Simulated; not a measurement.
# Cu: a γ-surface, part 2 of 3

Aim: for Cu, map the stacking-fault energy over a (-1 1 0) plane.

DFT PBE, scalar-relativistic, plane waves, PAW. The steps go on from the part before.

## 10. Point p = 0.167, q = 0.333

input.yaml

```yaml
crystal:
  lattice:
    - [-1.4755302432, -1.4755302432, -1.3795566839]
    - [-1.4755302432, -1.4755302432, 1.3795566839]
    - [-9.590946581, 8.1154163378, 0.229926114]
  atoms:
    - { symbol: Cu, position: [0.4861138889, 0.4722277778, 0.0833166667] }
    - { symbol: Cu, position: [-0.152775, -0.30555, 0.91665] }
    - { symbol: Cu, position: [0.4305583333, 0.3611166667, 0.41665] }
    - { symbol: Cu, position: [-0.0416638889, -0.0833277778, 0.2499833333] }
    - { symbol: Cu, position: [0.3750027778, 0.2500055556, 0.7499833333] }
    - { symbol: Cu, position: [-0.0972194444, -0.1944388889, 0.5833166667] }
basis:
  ecutwfc: 420
kpoints:
  mp_grid: { grid: [25, 25, 5] }
hamiltonian:
  xc: pbe
scf:
  occupations: { method: gaussian, width: 0.15 }
output:
  forces: true
  stress: true
  eigenvalues: true
```

Run with:

```sh
$ dft run input.yaml --threads 2 --pin off --max-ram 5120MiB --backend cpu --events-out ev --progress --plain --runs-dir out
```

Output, cut to the lines that bear on the results:

```text
[...]
SCF converged after 8 iterations
Free energy (F): -39750.745343 eV
[...]
E sigma→0 (E₀):  -39750.735226 eV
Entropy (-TS):   -0.020233 eV (-3.372 meV/atom)
Fermi energy:    16.404154 eV
[...]
--- Forces (eV/Å), atoms counted from 1 ---
  atom   1  Cu     0.00509749     0.56250402     0.01478026
  atom   2  Cu    -0.00509749    -0.56250402    -0.01478026
  atom   3  Cu     0.00102566    -0.00075077     0.00007031
  atom   4  Cu    -0.02145548     0.01189958    -0.00014228
  atom   5  Cu     0.02145548    -0.01189958     0.00014228
  atom   6  Cu    -0.00102566     0.00075077    -0.00007031
[...]
--- Stress (GPa, compression-positive) ---
       -0.028580      -0.267419       0.303222
       -0.267419       3.533116       0.428312
        0.303222       0.428312      -1.204392
  P = ⅓ Tr σ = 0.7667 GPa (7.667 kbar)
--- Band table (eV; the first three rows and the last of 1563) ---
[...]
```

Wall time 59 s (2 threads of AMD EPYC 9R45 (Zen 5), shared host); peak memory 4.5 GiB.

## 11. Point p = 0.167, q = 0.667

input.yaml

```yaml
crystal:
  lattice:
    - [-1.4755302432, -1.4755302432, -1.3795566839]
    - [-1.4755302432, -1.4755302432, 1.3795566839]
    - [-10.0827899954, 7.6235729234, 0.689778342]
  atoms:
    - { symbol: Cu, position: [0.4861138889, 0.4444555556, 0.0833166667] }
    - { symbol: Cu, position: [-0.152775, -0.6111, 0.91665] }
    - { symbol: Cu, position: [0.4305583333, 0.2222333333, 0.41665] }
    - { symbol: Cu, position: [-0.0416638889, -0.1666555556, 0.2499833333] }
    - { symbol: Cu, position: [0.3750027778, 1.11111e-05, 0.7499833333] }
    - { symbol: Cu, position: [-0.0972194444, -0.3888777778, 0.5833166667] }
basis:
  ecutwfc: 420
kpoints:
  mp_grid: { grid: [25, 25, 5] }
hamiltonian:
  xc: pbe
scf:
  occupations: { method: gaussian, width: 0.15 }
output:
  forces: true
  stress: true
  eigenvalues: true
```

Run with:

```sh
$ dft run input.yaml --threads 2 --pin off --max-ram 5120MiB --backend cpu --events-out ev --progress --plain --runs-dir out
```

Output, cut to the lines that bear on the results:

```text
[...]
SCF converged after 9 iterations
Free energy (F): -39750.592442 eV
[...]
E sigma→0 (E₀):  -39750.582652 eV
Entropy (-TS):   -0.019578 eV (-3.263 meV/atom)
Fermi energy:    16.401226 eV
[...]
--- Forces (eV/Å), atoms counted from 1 ---
  atom   1  Cu    -0.52658923     0.92012733     0.62594795
  atom   2  Cu     0.52658923    -0.92012733    -0.62594795
  atom   3  Cu    -0.00015421    -0.00008392     0.00162361
  atom   4  Cu    -0.02085641     0.02482848     0.00715534
  atom   5  Cu     0.02085641    -0.02482848    -0.00715534
  atom   6  Cu     0.00015421     0.00008392    -0.00162361
[...]
--- Stress (GPa, compression-positive) ---
        1.386763      -2.368453      -1.759384
       -2.368453       4.062722       2.583808
       -1.759384       2.583808      -0.679139
  P = ⅓ Tr σ = 1.5901 GPa (15.901 kbar)
--- Band table (eV; the first three rows and the last of 1563) ---
[...]
```

Run time: 61 s. Hardware: 2 threads of AMD EPYC 9R45 (Zen 5), shared host; peak memory 4.5 GiB.

## 12. At p = 0.333, q = 0.500

input.yaml

```yaml
crystal:
  lattice:
    - [-1.4755302432, -1.4755302432, -1.3795566839]
    - [-1.4755302432, -1.4755302432, 1.3795566839]
    - [-10.0827899954, 7.6235729234, 0.229926114]
  atoms:
    - { symbol: Cu, position: [0.4722277778, 0.4583416667, 0.0833166667] }
    - { symbol: Cu, position: [-0.30555, -0.458325, 0.91665] }
    - { symbol: Cu, position: [0.3611166667, 0.291675, 0.41665] }
    - { symbol: Cu, position: [-0.0833277778, -0.1249916667, 0.2499833333] }
    - { symbol: Cu, position: [0.2500055556, 0.1250083333, 0.7499833333] }
    - { symbol: Cu, position: [-0.1944388889, -0.2916583333, 0.5833166667] }
basis:
  ecutwfc: 420
kpoints:
  mp_grid: { grid: [25, 25, 5] }
hamiltonian:
  xc: pbe
scf:
  occupations: { method: gaussian, width: 0.15 }
output:
  forces: true
  stress: true
  eigenvalues: true
```

Run with:

```sh
$ dft run input.yaml --threads 2 --pin off --max-ram 5120MiB --backend cpu --events-out ev --progress --plain --runs-dir out
```

Output, cut to the lines that bear on the results:

```text
Warning: RAYON_NUM_THREADS=2 ignored (pool sized by the plan → 2); use --threads N
[...]
[... 3 set-up lines as earlier in the session ...]
[...]
Crystal: 6 atoms, lattice volume = 72.085 Å³
Basis set: ecut = 420 eV, 1415 PW (Γ), exchange–correlation on 36×36×180 points (8 copies of the dense FFT grid, shifted against one another)
[...]
  atom   3  Cu    -0.00067647     0.00043146     0.00075477
  atom   4  Cu    -0.04184572     0.04152984     0.00348117
  atom   5  Cu     0.04184572    -0.04152984    -0.00348117
  atom   6  Cu     0.00067647    -0.00043146    -0.00075477
[...]
--- Stress (GPa, compression-positive) ---
        2.945347      -5.081629      -1.009614
       -5.081630       7.910591       1.451810
       -1.009614       1.451810      -1.500363
  P = ⅓ Tr σ = 3.1185 GPa (31.185 kbar)
--- Band table (eV; the first three rows and the last of 1563) ---
[...]
```

Wall time 59 s (2 threads of AMD EPYC 9R45 (Zen 5), shared host); peak memory 4.5 GiB.

## 13. Changing settings: occupations.method tetrahedron, chi_scale 0.0, width left out

input.yaml: that of step 12 with these lines changed.

```diff
@@ -19,6 +19,7 @@
 scf:
-  occupations: { method: gaussian, width: 0.15 }
+  occupations: { method: tetrahedron }
+  initial_density: { chi_scale: 0.0 }
 output:
   forces: true
+  eigenvalues: true
   stress: true
-  eigenvalues: true
```

Run with:

```sh
$ dft run input.yaml --threads 2 --pin off --max-ram 5120MiB --backend cpu --events-out ev --progress --plain --runs-dir out
```

Output:

```text
Warning: output.forces, output.stress, relax.cell or npt_langevin: where a Kohn–Sham band that disperses or a degenerate level is filled in part under the method tetrahedron, the forces or the stress that this run publishes need not agree with its energy (scf.occupations.method in the input reference, under Limitations); prefer a smearing scheme for the forces or the stress
Warning: RAYON_NUM_THREADS=2 ignored (pool sized by the plan → 2); use --threads N
Engine: dft, x86_64-unknown-linux-gnu
[... 3 set-up lines as earlier in the session ...]
  parameter kappa = 0.804
  parameter beta = 0.06672455060314922
  exchange = pbe_x(kappa = kappa, mu = beta*pi^2/3)
  correlation = pbe_c(beta = beta)
Crystal: 6 atoms, lattice volume = 72.085 Å³
Basis set: ecut = 420 eV, 1415 PW (Γ), exchange–correlation on 36×36×180 points (8 copies of the dense FFT grid, shifted against one another)
Bands: 69, of which v1, the nominal top of the filled ones, is band 57 counted from 1 (56 counted from 0)
Symmetry: 2 space group operations
Space group: P-1 (ITA 2), of the structure as read, at distance tolerance 4.2e-5 Å
k-points: 1563 of 3125
Non-local potential: Cu, projectors of the file, l = 0: 3, l = 1: 2, l = 2: 3, l = 3: 1
PAW form: soft (Blöchl's): semilocal exchange-correlation on the pseudo side does not see the compensation charge
PAW one-centre angular grid: Cu, 590 points (default); XC on 64 Gauss nodes
Initial density: superposition of atomic densities (chi_scale 0, normalization cell)
Initial wavefunctions: pseudopotential atomic-orbital guess
Functional: x = pbe(κ = 0.804, μ = 0.2195149727645171), c = pbe(β = 0.06672455060314922)
SCF iter   1: F=—  HF=-39755.599095 eV  |F-HF|=—  |Δ(HF+E_count)|=         —  Δρ=2.53e-1  dr2=2.85e1  ethr=3.10e-3  ⟨swp⟩=4.5  Hψ=330632  notcnv=0  defer=922
preconditioner: auto → Kerker (q_TF=auto, 2.945 Å⁻¹)  [metal: no gap  n_scr=26 (ndim 8)  ℏωp=35.5 eV  f_vac=0.000]
SCF iter   2: F=—  HF=-39752.994984 eV  |F-HF|=—  |Δ(HF+E_count)|=    2.60e0  Δρ=9.69e-2  dr2=2.21e0  ethr=3.10e-3  ⟨swp⟩=3.1  Hψ=261620  notcnv=0  defer=7090
SCF iter   3: F=—  HF=-39750.770913 eV  |F-HF|=—  |Δ(HF+E_count)|=    2.22e0  Δρ=5.78e-2  dr2=1.95e0  ethr=1.94e-3  ⟨swp⟩=3.0  Hψ=233103  notcnv=0  defer=7158
SCF iter   4: F=—  HF=-39750.297539 eV  |F-HF|=—  |Δ(HF+E_count)|=   4.73e-1  Δρ=1.73e-2  dr2=1.94e-1  ethr=1.71e-3  ⟨swp⟩=2.0  Hψ=141136  notcnv=0  defer=7186
SCF iter   5: F=—  HF=-39750.319110 eV  |F-HF|=—  |Δ(HF+E_count)|=   2.16e-2  Δρ=1.87e-2  dr2=1.83e-1  ethr=1.70e-4  ⟨swp⟩=2.2  Hψ=190821  notcnv=0  defer=7159
SCF iter   6: F=—  HF=-39750.324797 eV  |F-HF|=—  |Δ(HF+E_count)|=   5.69e-3  Δρ=5.04e-3  dr2=1.54e-2  ethr=1.61e-4  ⟨swp⟩=2.0  Hψ=173901  notcnv=0  defer=7128
SCF iter   7: F=—  HF=-39750.324978 eV  |F-HF|=—  |Δ(HF+E_count)|=   1.81e-4  Δρ=3.75e-3  dr2=7.25e-3  ethr=1.35e-5  ⟨swp⟩=2.0  Hψ=159351  notcnv=0  defer=7128
SCF iter   8: F=—  HF=-39750.323837 eV  |F-HF|=—  |Δ(HF+E_count)|=   1.14e-3  Δρ=7.71e-4  dr2=5.34e-4  ethr=6.36e-6  ⟨swp⟩=2.0  Hψ=155455  notcnv=0  defer=7128
SCF iter   9: F=—  HF=-39750.323947 eV  |F-HF|=—  |Δ(HF+E_count)|=   1.10e-4  Δρ=1.61e-4  dr2=5.45e-5  ethr=4.68e-7  ⟨swp⟩=3.0  Hψ=160568  notcnv=0  defer=7128
SCF iter  10: F=—  HF=-39750.323897 eV  |F-HF|=—  |Δ(HF+E_count)|=   5.02e-5  Δρ=6.01e-5  dr2=3.28e-6  ethr=4.78e-8  ⟨swp⟩=2.1  Hψ=111763  notcnv=0  defer=7128
SCF iter  11: F=—  HF=-39750.323896 eV  |F-HF|=—  |Δ(HF+E_count)|=   7.97e-7  Δρ=6.04e-5  dr2=1.69e-6  ethr=2.88e-9  ⟨swp⟩=2.2  Hψ=159999  notcnv=0  defer=7128
SCF iter  12: F=—  HF=-39750.323898 eV  |F-HF|=—  |Δ(HF+E_count)|=   1.65e-6  Δρ=4.20e-5  dr2=8.70e-7  ethr=1.48e-9  ⟨swp⟩=2.3  Hψ=176479  notcnv=0  defer=7128
SCF iter  13: F=—  HF=-39750.323897 eV  |F-HF|=—  |Δ(HF+E_count)|=   5.78e-7  Δρ=2.74e-5  dr2=8.71e-7  ethr=7.63e-10  ⟨swp⟩=2.0  Hψ=155402  notcnv=0  defer=7128
SCF iter  14: F=—  HF=-39750.323897 eV  |F-HF|=—  |Δ(HF+E_count)|=   1.69e-7  Δρ=7.86e-6  dr2=1.38e-7  ethr=7.63e-10  ⟨swp⟩=2.0  Hψ=111288  notcnv=0  defer=7128
SCF iter  15: F=-39750.323897 eV  HF=-39750.323897 eV  |F-HF|=4.70e-8  |Δ(HF+E_count)|=   2.08e-8  Δρ=5.59e-6  dr2=4.56e-8  ethr=8.77e-11  ⟨swp⟩=6.3  Hψ=385243  notcnv=0
SCF 1 converged in 15 iterations: F = -39750.323897 eV  dr2 = 4.56e-8
SCF converged after 15 iterations
Stability not checked: this state was not tested for a lower state beside it, because cold or Methfessel-Paxton smearing, or corrected tetrahedra, fill the levels in a way that the test cannot read (fill_not_monotonic; see scf.lower_state_search)
Free energy (F): -39750.323897 eV
Harris-Foulkes:  -39750.323897 eV  (|F-HF|=4.70e-8)
Internal energy: -39750.323897 eV  (E = F + TS)
E sigma→0 (E₀):  -39750.323897 eV
Fermi energy:    16.407277 eV
--- Per-component energies (eV) ---
  E_band       = -2193.827212
  E_kinetic    = 1799.899776
  E_local      = -24584.024047  (includes V_loc(G=0)·N_el)
  E_nonlocal   = 2342.710331
  E_hartree    = 10828.397756
  E_xc         = -536.783454
  E_vxc        = -692.675926  (∫ρ·V_xc dr)
  E_paw        = -9980.271150  (= ΣΔE_a)
  E_vpaw       = -2716.537649  (= ΣTr[D̂ρ^β])
  E_aug_tail   = 0.001874  (compensation charges beyond the density's cutoff)
  E_ewald      = -19620.254984
  E_smearing   = -0.000000  (= −TS)
  E_closure    = -0.000000  (closes the sum)
  Σ components = -39750.323897   (vs F -39750.323897, Δ=0.00e0)
--- Forces (eV/Å), atoms counted from 1 ---
  atom   1  Cu    -1.11062545     1.86271617     0.35090703
  atom   2  Cu     1.11062545    -1.86271617    -0.35090703
  atom   3  Cu    -0.00148524     0.00131884     0.00086530
  atom   4  Cu    -0.04256250     0.04177153     0.00306767
  atom   5  Cu     0.04256250    -0.04177153    -0.00306767
  atom   6  Cu     0.00148524    -0.00131884    -0.00086530
  max |Σ_I F_I| component: 1.08e-18 eV/Å
--- Stress (GPa, compression-positive) ---
        2.912492      -5.072258      -0.993289
       -5.072258       7.829541       1.431325
       -0.993289       1.431325      -1.515499
  P = ⅓ Tr σ = 3.0755 GPa (30.755 kbar)
--- Band table (eV; the first three rows and the last of 1563) ---
  k-point 0: bands = ["-96.1567", "-96.1361", "-96.1326", "-96.1286", "-96.1256", "-96.1231", "-53.6805", "-53.5426", "-53.5241", "-53.4859", "-53.4796", "-53.4795", "-53.4752", "-53.4680", "-53.4641", "-53.4556", "-53.4515", "-53.4500", "-53.4483", "-53.4464", "-53.4448", "-53.4446", "-53.4429", "-53.4327", "7.1354", "8.1104", "8.1497", "10.5215", "10.5537", "11.5255", "12.4689", "12.9313", "12.9575", "13.1448", "13.1929", "13.2108", "13.2354", "13.3694", "13.4158", "13.4342", "13.5667", "13.5731", "13.6186", "14.0123", "14.0375", "14.0951", "14.1114", "14.1391", "14.1572", "14.2094", "14.2263", "14.3265", "14.4089", "14.4270", "14.4567", "14.4777", "14.6812", "14.9126", "14.9443", "15.5035", "20.2544", "25.0592", "25.1001", "33.0940", "33.1165", "35.1938", "35.2901", "35.3472", "35.6186"]
  k-point 1: bands = ["-96.1567", "-96.1363", "-96.1323", "-96.1291", "-96.1252", "-96.1232", "-53.6805", "-53.5440", "-53.5207", "-53.4881", "-53.4860", "-53.4789", "-53.4696", "-53.4675", "-53.4626", "-53.4560", "-53.4517", "-53.4501", "-53.4483", "-53.4475", "-53.4449", "-53.4446", "-53.4428", "-53.4327", "7.1761", "7.7786", "8.5475", "10.0509", "10.9355", "11.5031", "12.4665", "12.9196", "12.9783", "13.1131", "13.2109", "13.2127", "13.2384", "13.3239", "13.3934", "13.4436", "13.5299", "13.6620", "13.7618", "14.0081", "14.0280", "14.0586", "14.0863", "14.1214", "14.1596", "14.2175", "14.2506", "14.4069", "14.4101", "14.4278", "14.4557", "14.4784", "14.6798", "14.8252", "15.0024", "15.3066", "20.5599", "23.6972", "26.5549", "31.3909", "34.8486", "35.0676", "35.1979", "35.5495", "35.8163"]
  k-point 2: bands = ["-96.1567", "-96.1364", "-96.1314", "-96.1302", "-96.1244", "-96.1237", "-53.6805", "-53.5458", "-53.5138", "-53.4974", "-53.4862", "-53.4779", "-53.4714", "-53.4603", "-53.4600", "-53.4573", "-53.4529", "-53.4501", "-53.4497", "-53.4482", "-53.4449", "-53.4446", "-53.4427", "-53.4327", "7.2970", "7.5013", "9.0194", "9.5308", "11.1959", "11.4390", "12.4627", "12.9097", "13.0132", "13.0688", "13.2123", "13.2197", "13.2367", "13.3205", "13.3576", "13.4480", "13.5092", "13.7680", "13.8887", "13.9916", "14.0379", "14.0579", "14.0838", "14.1083", "14.1689", "14.2247", "14.3872", "14.4083", "14.4294", "14.4536", "14.4793", "14.5503", "14.6566", "14.7190", "14.8653", "15.0399", "21.3502", "22.4371", "28.1057", "29.7211", "34.9720", "35.1128", "35.8584", "36.1559", "36.3986"]
  k-point 1562: bands = ["-96.1483", "-96.1241", "-96.1238", "-96.1214", "-96.1194", "-96.1194", "-53.6738", "-53.5523", "-53.5518", "-53.5449", "-53.5422", "-53.5386", "-53.5181", "-53.4924", "-53.4906", "-53.4877", "-53.4839", "-53.4723", "-53.4654", "-53.4623", "-53.4601", "-53.4554", "-53.4527", "-53.4410", "11.4561", "11.5283", "11.5915", "11.7263", "11.8785", "12.1516", "12.3535", "12.4004", "12.6069", "12.6452", "12.7651", "12.8359", "13.0011", "13.2792", "13.7136", "13.8299", "14.1583", "14.2163", "14.2718", "14.3200", "14.3905", "14.4331", "14.5510", "14.5803", "14.6338", "14.6589", "14.7267", "14.7796", "14.8352", "15.1211", "16.0304", "16.3525", "16.5142", "16.7132", "16.9526", "17.8914", "19.8282", "21.5057", "21.5301", "22.4824", "23.4831", "25.3180", "25.4977", "27.1646", "28.8480"]
```

It took 89 s on 2 threads of AMD EPYC 9R45 (Zen 5), shared host; peak memory 4.4 GiB.

| run | ending | energy change | pressure (GPa) | gap (eV) | force (eV/Å) | cycles | time |
| --- | --- | --- | --- | --- | --- | --- | --- |
| step 12 | converged | 0 | 3.1 | 0.00 | 2.21 | 9 | 59 s |
| variant | converged | +0.3 meV/atom (σ→0) | 3.1 | 0.00 | 2.20 | 15 | 89 s |

Changing the smearing and start leaves the energy as it was (+0.3 meV/atom). Cost: 15 SCF cycles against 9, 89 s against 59 s.

[end of part 2 of 3]
